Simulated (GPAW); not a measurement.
ZrNbB4:

```xyz
6
Lattice="3.1384 0.0000 0.0000 -1.5692 2.7180 0.0000 0.0000 0.0000 6.8857" Properties=species:S:1:pos:R:3 pbc="T T T"
Nb    0.0000    0.0000    0.0000
Zr    0.0000    0.0000    3.4429
B     1.5692    0.9060    1.6706
B     1.5692    0.9060    5.2152
B     0.0000    1.8120    1.6706
B     0.0000    1.8120    5.2152
```

The cell comes from a database or a generator and needn't be the stable form of this composition.

Base run:

| Item | Value |
| --- | --- |
| Program | GPAW 26.7.0 |
| Functional | PBEsol |
| Potentials or basis | PAW data sets generated in the run's folder for this functional |
| Cutoff | 800 eV |
| Basis | pw |
| k mesh | 7 × 7 × 3 |
| Occupations | fermi-dirac, width 0.05 eV |
| Spin | no spin polarisation |

Its results: pressure -7.1 GPa; largest force 0.075 eV/Å.

**Question.** The run is repeated on the same cell with these changes: functional from PBEsol to LDA; potentials or basis from PAW data sets generated in the run's folder for this functional to the program's PAW data sets (release 1.2.1) made for this functional. What comes out?

**Answer.** Pressure -12.4 GPa; largest force 0.086 eV/Å.

Wall-clock times with 6 atoms in the input: LDA band structure, 2.4 min; PBEsol band structure, 2.4 min. They ran on one thread of Arm Neoverse V2. The times give a sense of scale, and aren't a controlled comparison. The hosts were shared with other jobs.
